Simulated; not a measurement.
# CH3AlF2Si: single points with varied inputs, part 2 of 2

Gaussian basis; the settings change from run to run.

## (6) BHLYP/aug-cc-pVTZ

Set apart from the defaults: D3(BJ) dispersion, relativity set to none.

Contents of in.yaml:

```yaml
crystal:
  periodic: [false, false, false]
  atoms:
    - {symbol: F, position_ang: [-1.141997, 0.115081, 1.838682]}
    - {symbol: C, position_ang: [-0.361489, 0.376445, 0.746354]}
    - {symbol: Si, position_ang: [0.763152, -0.904929, -0.155840]}
    - {symbol: Al, position_ang: [-0.452878, 0.850462, -1.136166]}
    - {symbol: F, position_ang: [-1.202082, 1.762047, -2.278579]}
    - {symbol: H, position_ang: [0.375368, 1.174154, 1.006743]}
    - {symbol: H, position_ang: [2.106077, -1.275167, 0.374105]}
    - {symbol: H, position_ang: [0.006049, -2.155295, -0.451100]}
basis:
  gaussian: {orbitals: aug-cc-pVTZ}
hamiltonian: {xc: {name: BHLYP}, dispersion: d3bj, pseudopotentials: {relativity: none}}
```

Command:

```sh
dft run in.yaml --threads 2 --pin off --events-out ev --progress --plain --max-ram 4352MiB
```

Standard output:

```text
Functional definition: BHLYP
  name "BHLYP"
  cite "Becke, J. Chem. Phys. 98, 1372 (1993) doi:10.1063/1.464304"
  cite "Becke, Phys. Rev. A 38, 3098 (1988) doi:10.1103/PhysRevA.38.3098"
  cite "Lee, Yang & Parr, Phys. Rev. B 37, 785 (1988) doi:10.1103/PhysRevB.37.785"
  parameter a = 0.5
  exchange = (1 - a)*b88_x + a*exact_x
  correlation = lyp_c
1596 factors; their error is unknown
mean field evaluation 1: about -20989.1124 eV, gradient 5.2e1 eV
mean field evaluation 2: about -20987.5898 eV, gradient 6.2e1 eV
mean field evaluation 4: about -20994.4583 eV, gradient 2.1e0 eV
mean field evaluation 8: about -20994.4685 eV, gradient 3.8e-2 eV
mean field evaluation 16: about -20994.6215 eV, gradient 1.2e-4 eV
mean field -20994.62150004 eV, -771.5381094609 hartree, gradient 5.9e-5 eV, S^2 0.000000; 0 other end points of the search recorded, 0 dependent functions left out
reference -20994.62171762 eV, -771.5381174568 hartree; 27, 27 occupied and 280, 280 virtual orbitals, 1596 factors
Total energy: -20994.87595321 eV, -771.5474604425 hartree
```

It took 7.5 s on 2 threads of Arm Neoverse V2, shared host; peak memory 0.73 GiB.

## (7) B97/def2-SVP

This run has atoms shaken by 0.03 Å.

Contents of in.yaml:

```yaml
crystal:
  periodic: [false, false, false]
  atoms:
    - {symbol: F, position_ang: [-1.164326, 0.133548, 1.769870]}
    - {symbol: C, position_ang: [-0.393565, 0.391437, 0.731181]}
    - {symbol: Si, position_ang: [0.739671, -0.887214, -0.212602]}
    - {symbol: Al, position_ang: [-0.440812, 0.860319, -1.151528]}
    - {symbol: F, position_ang: [-1.230781, 1.787097, -2.305026]}
    - {symbol: H, position_ang: [0.420029, 1.216840, 1.009049]}
    - {symbol: H, position_ang: [2.104321, -1.249521, 0.369562]}
    - {symbol: H, position_ang: [-0.005302, -2.142063, -0.470066]}
basis:
  gaussian: {orbitals: def2-SVP}
hamiltonian: {xc: {name: B97}}
```

Launched as before.

Standard output:

```text
Functional definition: B97
  name "B97"
  cite "Becke, J. Chem. Phys. 107, 8554 (1997) doi:10.1063/1.475007"
  parameter cx = 0.1943
  parameter cx0 = 0.8094
  parameter cx1 = 0.5073
  parameter cx2 = 0.7481
  parameter css0 = 0.1737
  parameter css1 = 2.3487
  parameter css2 = -2.4868
  parameter cos0 = 0.9454
  parameter cos1 = 0.7471
  parameter cos2 = -4.5961
  exchange = spin_sum(e_x_unif_s*poly(b97_u_x, cx0, cx1, cx2)) + cx*exact_x
  correlation = spin_sum(e_c_pw_same_spin*poly(b97_u_same, css0, css1, css2))
      + integral(e_c_pw_opposite_spin*poly(b97_u_opposite, cos0, cos1, cos2))
882 factors; integrals over basis functions are off by at most 1.1e-3 eV
mean field evaluation 1: about -20975.1555 eV, gradient 4.9e1 eV
mean field evaluation 2: about -20967.0390 eV, gradient 8.0e1 eV
mean field evaluation 4: about -20980.0506 eV, gradient 3.5e0 eV
mean field evaluation 8: about -20980.1599 eV, gradient 2.9e-1 eV
mean field evaluation 16: about -20980.1602 eV, gradient 7.3e-5 eV
mean field -20980.16021361 eV, -771.0066669867 hartree, gradient 3.0e-5 eV, S^2 0.000000; 0 other end points of the search recorded, 0 dependent functions left out
reference -20980.16023826 eV, -771.0066678928 hartree; 27, 27 occupied and 66, 66 virtual orbitals, 882 factors
Total energy: -20980.16023826 eV, -771.0066678928 hartree
```

Wall time 3.5 s (2 threads of Arm Neoverse V2, shared host).

## (8) rPW86-PBE/def2-TZVPD

This run has charge +1, multiplicity 2, density fitting with cc-pVTZ-jkfit.

Contents of in.yaml:

```yaml
crystal:
  periodic: [false, false, false]
  atoms:
    - {symbol: F, position_ang: [-1.141997, 0.115081, 1.838682]}
    - {symbol: C, position_ang: [-0.361489, 0.376445, 0.746354]}
    - {symbol: Si, position_ang: [0.763152, -0.904929, -0.155840]}
    - {symbol: Al, position_ang: [-0.452878, 0.850462, -1.136166]}
    - {symbol: F, position_ang: [-1.202082, 1.762047, -2.278579]}
    - {symbol: H, position_ang: [0.375368, 1.174154, 1.006743]}
    - {symbol: H, position_ang: [2.106077, -1.275167, 0.374105]}
    - {symbol: H, position_ang: [0.006049, -2.155295, -0.451100]}
basis:
  gaussian: {orbitals: def2-TZVPD, fitting: {mean_field: cc-pVTZ-jkfit}}
total_charge: 1
magnetization: {spin_polarized: true, initial_magnetization: 1}
hamiltonian: {xc: {name: rPW86-PBE}}
```

Same command.

Standard output:

```text
Functional definition: rPW86-PBE
  name "rPW86-PBE"
  cite "Murray, Lee & Langreth, J. Chem. Theory Comput. 5, 2754 (2009) doi:10.1021/ct900365q"
  cite "Perdew, Burke & Ernzerhof, Phys. Rev. Lett. 77, 3865 (1996) doi:10.1103/PhysRevLett.77.3865"
  parent pbe
  exchange = rpw86_x
  correlation = pbe_c
569 factors; integrals over basis functions are off by at most 8.4e-1 eV
mean field evaluation 1: about -20991.7324 eV, gradient 8.0e1 eV
mean field evaluation 2: about -20642.5760 eV, gradient 2.5e2 eV
mean field evaluation 4: about -21008.0048 eV, gradient 4.9e1 eV
mean field evaluation 8: about -21015.3681 eV, gradient 9.1e-1 eV
mean field evaluation 16: about -21015.3719 eV, gradient 7.8e-4 eV
mean field evaluation 32: about -21015.3094 eV, gradient 1.9e0 eV
mean field -21015.37191298 eV, -772.3006730712 hartree, gradient 8.3e-6 eV, S^2 0.754891; 3 other end points of the search recorded, 0 dependent functions left out
reference -21015.37205165 eV, -772.3006781675 hartree; 27, 26 occupied and 203, 204 virtual orbitals, 569 factors
Total energy: -21015.37205165 eV, -772.3006781675 hartree
```

It took 16 s on 2 threads of Arm Neoverse V2, shared host; peak memory 0.46 GiB.

⟨S²⟩ 0.755.

## (9) BHLYP/x2c-TZVPPall

Options: atoms shaken by 0.08 Å, a grid of angular degree 11, high accuracy.

Contents of in.yaml:

```yaml
crystal:
  periodic: [false, false, false]
  atoms:
    - {symbol: F, position_ang: [-1.100364, 0.065056, 1.742341]}
    - {symbol: C, position_ang: [-0.334474, 0.364765, 0.723120]}
    - {symbol: Si, position_ang: [0.721368, -0.841580, -0.238999]}
    - {symbol: Al, position_ang: [-0.532984, 0.915119, -1.166709]}
    - {symbol: F, position_ang: [-1.183312, 1.682733, -2.148662]}
    - {symbol: H, position_ang: [0.343820, 1.224870, 0.947993]}
    - {symbol: H, position_ang: [2.003345, -1.271030, 0.432816]}
    - {symbol: H, position_ang: [0.047973, -2.258617, -0.439957]}
basis:
  gaussian: {orbitals: x2c-TZVPPall, final_grid: {core_spheres: 5, valence_spheres: 4, degree: 11}}
hamiltonian: {xc: {name: BHLYP}}
accuracy: high
```

The command is unchanged.

Standard output:

```text
Functional definition: BHLYP
  name "BHLYP"
  cite "Becke, J. Chem. Phys. 98, 1372 (1993) doi:10.1063/1.464304"
  cite "Becke, Phys. Rev. A 38, 3098 (1988) doi:10.1103/PhysRevA.38.3098"
  cite "Lee, Yang & Parr, Phys. Rev. B 37, 785 (1988) doi:10.1103/PhysRevB.37.785"
  parameter a = 0.5
  exchange = (1 - a)*b88_x + a*exact_x
  correlation = lyp_c
3700 factors; integrals over basis functions are off by at most 1.7e-8 eV
mean field evaluation 1: about -21022.0943 eV, gradient 5.1e1 eV
mean field evaluation 2: about -21021.3911 eV, gradient 5.6e1 eV
mean field evaluation 4: about -21026.7747 eV, gradient 1.3e0 eV
mean field evaluation 8: about -21026.9239 eV, gradient 2.1e-1 eV
mean field evaluation 16: about -21026.9240 eV, gradient 9.7e-5 eV
mean field -21026.92398711 eV, -772.7252039653 hartree, gradient 8.9e-8 eV, S^2 0.000000; 0 other end points of the search recorded, 0 dependent functions left out
reference -21026.92402560 eV, -772.7252053798 hartree; 27, 27 occupied and 192, 192 virtual orbitals, 3700 factors
Total energy: -21026.92402560 eV, -772.7252053798 hartree
Relativity: scalar
```

It took 12 s on 2 threads of Arm Neoverse V2, shared host; peak memory 1.2 GiB.

## (10) B3LYP5/cc-pVDZ

Options: coordinates scaled by 1.25.

Contents of in.yaml:

```yaml
crystal:
  periodic: [false, false, false]
  atoms:
    - {symbol: F, position_ang: [-1.427496, 0.143852, 2.298353]}
    - {symbol: C, position_ang: [-0.451861, 0.470557, 0.932942]}
    - {symbol: Si, position_ang: [0.953940, -1.131161, -0.194800]}
    - {symbol: Al, position_ang: [-0.566097, 1.063078, -1.420208]}
    - {symbol: F, position_ang: [-1.502603, 2.202559, -2.848224]}
    - {symbol: H, position_ang: [0.469209, 1.467693, 1.258429]}
    - {symbol: H, position_ang: [2.632597, -1.593959, 0.467632]}
    - {symbol: H, position_ang: [0.007561, -2.694118, -0.563876]}
basis:
  gaussian: {orbitals: cc-pVDZ}
hamiltonian: {xc: {name: B3LYP5}}
output: {forces: true}
```

Same command.

Standard output:

```text
Functional definition: B3LYP5
  name "B3LYP5"
  cite "Stephens, Devlin, Chabalowski & Frisch, J. Phys. Chem. 98, 11623 (1994) doi:10.1021/j100096a001"
  cite "Becke, Phys. Rev. A 38, 3098 (1988) doi:10.1103/PhysRevA.38.3098"
  cite "Lee, Yang & Parr, Phys. Rev. B 37, 785 (1988) doi:10.1103/PhysRevB.37.785"
  cite "Vosko, Wilk & Nusair, Can. J. Phys. 58, 1200 (1980) doi:10.1139/p80-159"
  parameter a0 = 0.2
  parameter ax = 0.72
  parameter ac = 0.81
  exchange = (1 - a0 - ax)*slater_x + ax*b88_x + a0*exact_x
  correlation = (1 - ac)*vwn5_c + ac*lyp_c
889 factors; integrals over basis functions are off by at most 1.2e-3 eV
mean field evaluation 1: about -20976.3323 eV, gradient 5.5e1 eV
mean field evaluation 2: about -20733.2236 eV, gradient 2.6e2 eV
mean field evaluation 4: about -20983.0991 eV, gradient 1.4e1 eV
mean field evaluation 8: about -20983.4365 eV, gradient 1.0e0 eV
mean field evaluation 16: about -20983.5136 eV, gradient 4.7e-4 eV
mean field -20983.51364217 eV, -771.1299032133 hartree, gradient 3.6e-5 eV, S^2 0.000000; 0 other end points of the search recorded, 0 dependent functions left out
the calculation of the forces begins
reference -20983.51391682 eV, -771.1299133067 hartree; 27, 27 occupied and 66, 66 virtual orbitals, 889 factors
Total energy: -20983.51391682 eV, -771.1299133067 hartree
Atom 0 at    -1.427496     0.143852     2.298353 Å, force     2.798555     1.041341    -3.626228 eV/Å
Atom 1 at    -0.451861     0.470557     0.932942 Å, force     0.958626     0.895418     1.399121 eV/Å
Atom 2 at     0.953940    -1.131161    -0.194800 Å, force    -0.734910    -0.805206     1.013214 eV/Å
Atom 3 at    -0.566097     1.063078    -1.420208 Å, force    -1.469831     1.192937    -0.807878 eV/Å
Atom 4 at    -1.502603     2.202559    -2.848224 Å, force     1.948135    -2.376394     2.939477 eV/Å
Atom 5 at     0.469209     1.467693     1.258429 Å, force    -2.600910    -2.762810    -0.494248 eV/Å
Atom 6 at     2.632597    -1.593959     0.467632 Å, force    -2.429296     0.527988    -0.982621 eV/Å
Atom 7 at     0.007561    -2.694118    -0.563876 Å, force     1.529631     2.286726     0.559163 eV/Å
Dipole moment:     0.638702    -0.211679    -0.268576 e Å
```

Wall time 1.9 s (2 threads of Arm Neoverse V2, shared host).

Largest force 4.697 eV/Å, dipole 3.48 D.

## (11) The runs in one table

```csv
level,charge,multiplicity,geometry,functions,energy (eV),time
wB97/STO-3G,1,2,relaxed,36,-20723.336,15 s
SVWN5/def2-TZVP,-1,2,shaken,185,-20892.588,4.6 s
BLYP/STO-3G,-1,2,shaken,36,-20708.272,1.2 s
r2SCAN0/def2-mTZVPP,0,1,shaken,131,-21021.958,12 s
BHLYP/aug-cc-pVTZ,0,1,relaxed,307,-20994.876,7.5 s
B97/def2-SVP,0,1,shaken,93,-20980.160,3.5 s
rPW86-PBE/def2-TZVPD,1,2,relaxed,230,-21015.372,16 s
BHLYP/x2c-TZVPPall,0,1,shaken,219,-21026.924,12 s
B3LYP5/cc-pVDZ,0,1,scaled,93,-20983.514,1.9 s
```

## (12) Outcome

What follows sums up all 2 parts.

| quantity | value |
| --- | --- |
| runs | 9 |
| quickest | BLYP/STO-3G, 1.2 s |
| slowest | rPW86-PBE/def2-TZVPD, 16 s |

**Reading.** The runs differ in state or geometry as well as level, so their energies can't be set against each other. rPW86-PBE/def2-TZVPD took 13 times as long as BLYP/STO-3G. The jobs differ in tasks and options as well as level.
